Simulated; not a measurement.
# ZrH3: a listed cell, distorted in several ways, part 2 of 2

How do energy, forces, pressure and gap of ZrH3 change under moves of single atoms, swapped elements, distortions that keep the symmetry, other functionals? Each case is one self-consistent run.

DFT PBEsol, scalar-relativistic, plane waves, PAW. Earlier steps stand in the parts before.

### Step 5. A distortion that keeps the symmetry

The change: strain xx, yy, zz, yz, xz, xy = +0.7, +0.7, +0.7, +0.0, +0.0, +0.0 %.

File input.yaml:

```yaml
crystal:
  lattice:
    - [3.1468886735, 0.0, 0.0]
    - [0.0, 3.1468886735, 0.0]
    - [0.0, 0.0, 3.1468886735]
  atoms:
    - { symbol: Zr, position: [0.0, 0.0, 0.0] }
    - { symbol: H, position: [0.0, 0.5, 0.5] }
    - { symbol: H, position: [0.5, 0.0, 0.5] }
    - { symbol: H, position: [0.5, 0.5, 0.0] }
basis:
  ecutwfc: 420
kpoints:
  mp_grid: { grid: [14, 14, 14] }
hamiltonian:
  xc: pbesol
scf:
  occupations: { method: gaussian, width: 0.1 }
output:
  forces: true
  stress: true
  eigenvalues: true
```

On the command line:

```sh
dft run input.yaml --threads 1 --pin off --max-ram 1331MiB --backend cpu --events-out ev --progress --plain --runs-dir out
```

Output (excerpt; [...] marks lines left out):

```text
Warning: RAYON_NUM_THREADS=1 ignored (pool sized by the plan → 1); use --threads N
[...]
Pseudopotentials: kind: paw
Pseudopotential: Zr, paw, valence charge 12, recommended cutoff 420 eV (normal), Zr.paw
Pseudopotential: H, paw, valence charge 1, recommended cutoff 420 eV (normal), H.paw
Functional definition: PBEsol
[...]
Crystal: 4 atoms, lattice volume = 31.163 Å³
Basis set: ecut = 420 eV, 619 PW (Γ), exchange–correlation on 48×48×48 points (8 copies of the dense FFT grid, shifted against one another)
Bands: 12, of which v1, the nominal top of the filled ones, is band 8 counted from 1 (7 counted from 0)
Symmetry: 48 space group operations
Space group: Pm-3m (ITA 221), of the structure as read, at distance tolerance 3.1e-5 Å
k-points: 120 of 2744
[...]
SCF iter   1: F=—  HF=-4176.972435 eV  |F-HF|=—  |Δ(HF+E_count)|=         —  Δρ=1.07e-2  dr2=2.51e-2  ethr=1.77e-3  ⟨swp⟩=5.0  Hψ=7235  notcnv=0
[...]
SCF iter   6: F=-4176.964879 eV  HF=-4176.964879 eV  |F-HF|=4.35e-10  |Δ(HF+E_count)|=   2.08e-8  Δρ=3.02e-6  dr2=7.34e-10  ethr=6.67e-10  ⟨swp⟩=5.2  Hψ=4978  notcnv=0
[...]
SCF converged after 6 iterations
Free energy (F): -4176.964879 eV
[...]
E sigma→0 (E₀):  -4176.963115 eV
Entropy (-TS):   -0.003528 eV (-0.882 meV/atom)
Fermi energy:    11.499875 eV
[...]
--- Forces (eV/Å), atoms counted from 1 ---
  atom   1  Zr    -0.00000000    -0.00000000    -0.00000000
  atom   2  H      0.00000000    -0.00000000     0.00000000
  atom   3  H      0.00000000    -0.00000000    -0.00000000
  atom   4  H      0.00000000     0.00000000    -0.00000000
[...]
--- Stress (GPa, compression-positive) ---
       -7.046802       0.000000       0.000000
        0.000000      -7.046802       0.000000
        0.000000       0.000000      -7.046802
  P = ⅓ Tr σ = -7.0468 GPa (-70.468 kbar)
--- Band table (eV; the first three rows and the last of 120) ---
  k-point 0: bands = ["-37.7452", "-15.5050", "-15.5050", "-15.5050", "1.4169", "7.4005", "7.4005", "15.0895", "15.0895", "15.0895", "17.2764", "17.2764"]
[...]
```

Wall time 9.4 s (1 thread of an x86-64 CPU, shared host); peak memory 0.35 GiB.

### Step 6. Changing settings: dispersion d3bj, mixing.algorithm broyden, mixing.beta 0.2

input.yaml: that of step 5 with these lines changed.

```diff
@@ -16,7 +16,9 @@
   xc: pbesol
+  dispersion: d3bj
 scf:
   occupations: { method: gaussian, width: 0.1 }
+  mixing: { algorithm: broyden, beta: 0.2 }
 output:
   forces: true
+  eigenvalues: true
   stress: true
-  eigenvalues: true
```

On the command line:

```sh
dft run input.yaml --threads 1 --pin off --max-ram 1331MiB --backend cpu --events-out ev --progress --plain --runs-dir out
```

Output (excerpt; [...] marks lines left out):

```text
Warning: RAYON_NUM_THREADS=1 ignored (pool sized by the plan → 1); use --threads N
[...]
[... 4 set-up lines as earlier in the session ...]
[...]
Crystal: 4 atoms, lattice volume = 31.163 Å³
Basis set: ecut = 420 eV, 619 PW (Γ), exchange–correlation on 48×48×48 points (8 copies of the dense FFT grid, shifted against one another)
Bands: 12, of which v1, the nominal top of the filled ones, is band 8 counted from 1 (7 counted from 0)
[... 2 set-up lines as earlier in the session ...]
k-points: 120 of 2744
[...]
SCF iter   1: F=—  HF=-4177.708377 eV  |F-HF|=—  |Δ(HF+E_count)|=         —  Δρ=1.07e-2  dr2=2.51e-2  ethr=1.77e-3  ⟨swp⟩=5.0  Hψ=7235  notcnv=0
[...]
Stability not checked: this state was not tested for a lower state beside it, because the mixer in use, unlike msr1, does not test its closes by its own steps (another_mixer; see scf.mixing.algorithm and scf.lower_state_search)
Free energy (F): -4177.700818 eV
[...]
E sigma→0 (E₀):  -4177.699054 eV
Entropy (-TS):   -0.003528 eV (-0.882 meV/atom)
Fermi energy:    11.499923 eV
[...]
--- Forces (eV/Å), atoms counted from 1 ---
  atom   1  Zr    -0.00000000     0.00000000     0.00000000
  atom   2  H      0.00000000    -0.00000000     0.00000000
  atom   3  H     -0.00000000    -0.00000000     0.00000000
  atom   4  H      0.00000000     0.00000000     0.00000000
[...]
--- Stress (GPa, compression-positive) ---
      -10.895192       0.000000       0.000000
        0.000000     -10.895192       0.000000
        0.000000       0.000000     -10.895192
  P = ⅓ Tr σ = -10.8952 GPa (-108.952 kbar)
--- Band table (eV; the first three rows and the last of 120) ---
  k-point 0: bands = ["-37.7452", "-15.5050", "-15.5050", "-15.5050", "1.4169", "7.4005", "7.4005", "15.0896", "15.0896", "15.0896", "17.2764", "17.2764"]
[...]
```

Run time: 8.1 s. Hardware: 1 thread of an x86-64 CPU, shared host; peak memory 0.35 GiB.

| run | ending | energy change | pressure (GPa) | gap (eV) | force (eV/Å) | cycles | time |
| --- | --- | --- | --- | --- | --- | --- | --- |
| step 5 | converged | 0 | -7.0 | 0.00 | 0.00 | 6 | 9.4 s |
| variant | converged | -184.0 meV/atom (offset of the dispersion model) | -10.9 | 0.00 | 0.00 | 7 | 8.1 s |

Changing the dispersion term and mixing moves the energy by -184.0 meV/atom, and the pressure goes from -7.0 to -10.9 GPa. The dispersion term adds attraction between atoms and pulls the pressure down. Cost: 7 SCF cycles against 6.

### Step 7. One atom moved

What differs from the listed cell: atom 2 (H) moved by 0.09 Å.

File input.yaml:

```yaml
crystal:
  lattice:
    - [3.126038, 0.0, 0.0]
    - [0.0, 3.126038, 0.0]
    - [0.0, 0.0, 3.126038]
  atoms:
    - { symbol: Zr, position: [0.0, 0.0, 0.0] }
    - { symbol: H, position: [-0.0215608384, 0.482053961, 0.4935221517] }
    - { symbol: H, position: [0.5, 0.0, 0.5] }
    - { symbol: H, position: [0.5, 0.5, 0.0] }
basis:
  ecutwfc: 420
kpoints:
  mp_grid: { grid: [12, 12, 12] }
hamiltonian:
  xc: pbesol
scf:
  occupations: { method: gaussian, width: 0.1 }
output:
  forces: true
  stress: true
  eigenvalues: true
  populations: true
```

On the command line:

```sh
dft run input.yaml --threads 1 --pin off --max-ram 1331MiB --backend cpu --events-out ev --progress --plain --runs-dir out
```

Output (excerpt; [...] marks lines left out):

```text
Warning: RAYON_NUM_THREADS=1 ignored (pool sized by the plan → 1); use --threads N
[...]
[... 4 set-up lines as earlier in the session ...]
[...]
Crystal: 4 atoms, lattice volume = 30.548 Å³
Basis set: ecut = 420 eV, 619 PW (Γ), exchange–correlation on 48×48×48 points (8 copies of the dense FFT grid, shifted against one another)
Bands: 12, of which v1, the nominal top of the filled ones, is band 8 counted from 1 (7 counted from 0)
Symmetry: 1 space group operations
Space group: P1 (ITA 1), of the structure as read, at distance tolerance 3.1e-5 Å
k-points: 868 of 1728 (time reversal used)
[...]
Free energy (F): -4176.977999 eV
[...]
E sigma→0 (E₀):  -4176.975131 eV
Entropy (-TS):   -0.005735 eV (-1.434 meV/atom)
Fermi energy:    11.707777 eV
[...]
--- Forces (eV/Å), atoms counted from 1 ---
  atom   1  Zr    -0.10140463    -0.10372101    -0.03859278
  atom   2  H      0.17920700     0.14910384     0.05491677
  atom   3  H     -0.03904372    -0.03248124    -0.00464354
  atom   4  H     -0.03876092    -0.01290024    -0.01167989
[...]
--- Stress (GPa, compression-positive) ---
       -4.585776       0.025784       0.008911
        0.025784      -4.421186       0.102427
        0.008911       0.102427      -4.437263
  P = ⅓ Tr σ = -4.4814 GPa (-44.814 kbar)
--- Band table (eV; the first three rows and the last of 868) ---
  k-point 0: bands = ["-37.4128", "-15.1615", "-15.1612", "-15.1605", "1.5836", "7.6071", "7.6226", "15.4654", "15.4693", "15.4714", "17.6282", "17.6840"]
[...]
--- Löwdin populations: 4 sites ---
  site symbol       q [e]
     0     Zr     11.5515
     1      H      1.1357
     2      H      1.1365
     3      H      1.1367
  spilling = 0.002640 (of n_electrons = 15.000000)
```

Run time: 89 s. Hardware: 1 thread of an x86-64 CPU, shared host; peak memory 0.66 GiB.

Per atom:

| atom | Löwdin electrons |
| --- | --- |
| Zr1 | 11.55 |
| H2 | 1.14 |
| H3 | 1.14 |
| H4 | 1.14 |

### Step 8. One element swapped, cell strained: Zr → Hf, first probe

Against the listed cell: Hf takes all sites of Zr, and lengths are scaled by 1.000 as a first guess of the size; strain xx, yy, zz, yz, xz, xy = +1.5, +1.5, +1.5, +0.0, +0.0, +0.0 %.

File input.yaml:

```yaml
crystal:
  lattice:
    - [3.1741789852, 0.0, 0.0]
    - [0.0, 3.1741789852, 0.0]
    - [0.0, 0.0, 3.1741789852]
  atoms:
    - { symbol: Hf, position: [0.0, 0.0, 0.0] }
    - { symbol: H, position: [0.0, 0.5, 0.5] }
    - { symbol: H, position: [0.5, 0.0, 0.5] }
    - { symbol: H, position: [0.5, 0.5, 0.0] }
basis:
  ecutwfc: 420
kpoints:
  mp_grid: { grid: [6, 6, 6] }
hamiltonian:
  xc: pbesol
scf:
  occupations: { method: gaussian, width: 0.1 }
output:
  forces: true
  stress: true
  eigenvalues: true
```

On the command line:

```sh
dft run input.yaml --threads 1 --pin off --max-ram 1331MiB --backend cpu --events-out ev --progress --plain --runs-dir out
```

Output (excerpt; [...] marks lines left out):

```text
Warning: RAYON_NUM_THREADS=1 ignored (pool sized by the plan → 1); use --threads N
[...]
[... 1 set-up line as earlier in the session ...]
Pseudopotential: Hf, paw, valence charge 26, recommended cutoff 420 eV (normal), Hf.paw
[... 2 set-up lines as earlier in the session ...]
[...]
Crystal: 4 atoms, lattice volume = 31.981 Å³
Basis set: ecut = 420 eV, 619 PW (Γ), exchange–correlation on 48×48×48 points (8 copies of the dense FFT grid, shifted against one another)
Bands: 19, of which v1, the nominal top of the filled ones, is band 15 counted from 1 (14 counted from 0)
[... 1 set-up line as earlier in the session ...]
Space group: Pm-3m (ITA 221), of the structure as read, at distance tolerance 3.2e-5 Å
k-points: 20 of 216
[...]
SCF iter   1: F=—  HF=-15646.021771 eV  |F-HF|=—  |Δ(HF+E_count)|=         —  Δρ=1.29e-2  dr2=4.47e-2  ethr=1.77e-3  ⟨swp⟩=4.4  Hψ=1462  notcnv=0
[...]
SCF converged after 6 iterations
Free energy (F): -15646.007742 eV
[...]
E sigma→0 (E₀):  -15646.004248 eV
Entropy (-TS):   -0.006987 eV (-1.747 meV/atom)
Fermi energy:    14.934876 eV
[...]
--- Forces (eV/Å), atoms counted from 1 ---
  atom   1  Hf    -0.00000000     0.00000000     0.00000000
  atom   2  H      0.00000000     0.00000000    -0.00000000
  atom   3  H      0.00000000    -0.00000000     0.00000000
  atom   4  H      0.00000000    -0.00000000    -0.00000000
[...]
--- Stress (GPa, compression-positive) ---
      -12.811459      -0.000000       0.000000
       -0.000000     -12.811459       0.000000
        0.000000       0.000000     -12.811459
  P = ⅓ Tr σ = -12.8115 GPa (-128.115 kbar)
--- Band table (eV; the first three rows and the last of 20) ---
  k-point 0: bands = ["-47.6497", "-16.1172", "-16.1172", "-16.1172", "2.3750", "2.3750", "2.3750", "2.3812", "2.4175", "2.4175", "2.4175", "4.0284", "10.8550", "10.8550", "18.9956", "18.9956", "18.9956", "20.7515", "20.7516"]
[...]
```

Run time: 3.7 s. Hardware: 1 thread of an x86-64 CPU, shared host; peak memory 0.31 GiB.

### Step 9. Substitution of an element, cell strained: Zr → Hf

input.yaml: that of step 8 with these lines changed.

```diff
@@ -13,3 +13,3 @@
 kpoints:
-  mp_grid: { grid: [6, 6, 6] }
+  mp_grid: { grid: [14, 14, 14] }
 hamiltonian:
```

On the command line:

```sh
dft run input.yaml --threads 1 --pin off --max-ram 1331MiB --backend cpu --events-out ev --progress --plain --runs-dir out
```

Output (excerpt; [...] marks lines left out):

```text
Warning: RAYON_NUM_THREADS=1 ignored (pool sized by the plan → 1); use --threads N
[...]
[... 4 set-up lines as earlier in the session ...]
[...]
Crystal: 4 atoms, lattice volume = 31.981 Å³
Basis set: ecut = 420 eV, 619 PW (Γ), exchange–correlation on 48×48×48 points (8 copies of the dense FFT grid, shifted against one another)
Bands: 19, of which v1, the nominal top of the filled ones, is band 15 counted from 1 (14 counted from 0)
[... 2 set-up lines as earlier in the session ...]
k-points: 120 of 2744
[...]
SCF iter   1: F=—  HF=-15646.027384 eV  |F-HF|=—  |Δ(HF+E_count)|=         —  Δρ=1.15e-2  dr2=3.52e-2  ethr=1.77e-3  ⟨swp⟩=4.2  Hψ=8781  notcnv=0
[...]
SCF converged after 7 iterations
Free energy (F): -15646.016364 eV
[...]
E sigma→0 (E₀):  -15646.013730 eV
Entropy (-TS):   -0.005268 eV (-1.317 meV/atom)
Fermi energy:    14.909903 eV
[...]
--- Forces (eV/Å), atoms counted from 1 ---
  atom   1  Hf    -0.00000000     0.00000000     0.00000000
  atom   2  H      0.00000000    -0.00000000    -0.00000000
  atom   3  H      0.00000000    -0.00000000    -0.00000000
  atom   4  H      0.00000000    -0.00000000    -0.00000000
[...]
--- Stress (GPa, compression-positive) ---
      -13.269164       0.000000       0.000000
        0.000000     -13.269164       0.000000
        0.000000       0.000000     -13.269164
  P = ⅓ Tr σ = -13.2692 GPa (-132.692 kbar)
--- Band table (eV; the first three rows and the last of 120) ---
  k-point 0: bands = ["-47.6591", "-16.1263", "-16.1263", "-16.1263", "2.3645", "2.3645", "2.3645", "2.3709", "2.4067", "2.4067", "2.4067", "4.0351", "10.8567", "10.8567", "18.9895", "18.9895", "18.9895", "20.7568", "20.7568"]
[...]
```

Run time: 10 s. Hardware: 1 thread of an x86-64 CPU, shared host; peak memory 0.37 GiB.

### Step 10. All points side by side

This closing draws on all 2 parts.

```
step                                                case  energy (meV/atom)  pressure (GPa)  largest force (eV/Å)  gap on the mesh (eV)
   3  substitution of an element, cell strained: Zr → Nb                n/a           -14.4                  0.00                  0.00
   4                 functional and cell changed: r2SCAN                n/a             3.1                  0.00                  0.00
   5                a distortion that keeps the symmetry               +0.0            -7.0                  0.00                  0.00
   7                                      one atom moved              -3.0*            -4.5                  0.24                  0.00
   9  substitution of an element, cell strained: Zr → Hf                n/a           -13.3                  0.00                  0.00
```

Energies are counted from step 5, with the smearing taken to zero; a star marks another k mesh, which can shift energies by itself, so starred rows don't rank against the others. Other atoms or functionals have another zero of energy (n/a). A gap of 0.00 means none on the mesh at this level.

**Reading.** Among the distorted cells of the listed formula and level the largest force, 0.24 eV/Å, acts on H2 in step 7. The distorted cells of the listed formula and level show no gap on the mesh. Spin-orbit coupling is left out for Hf.
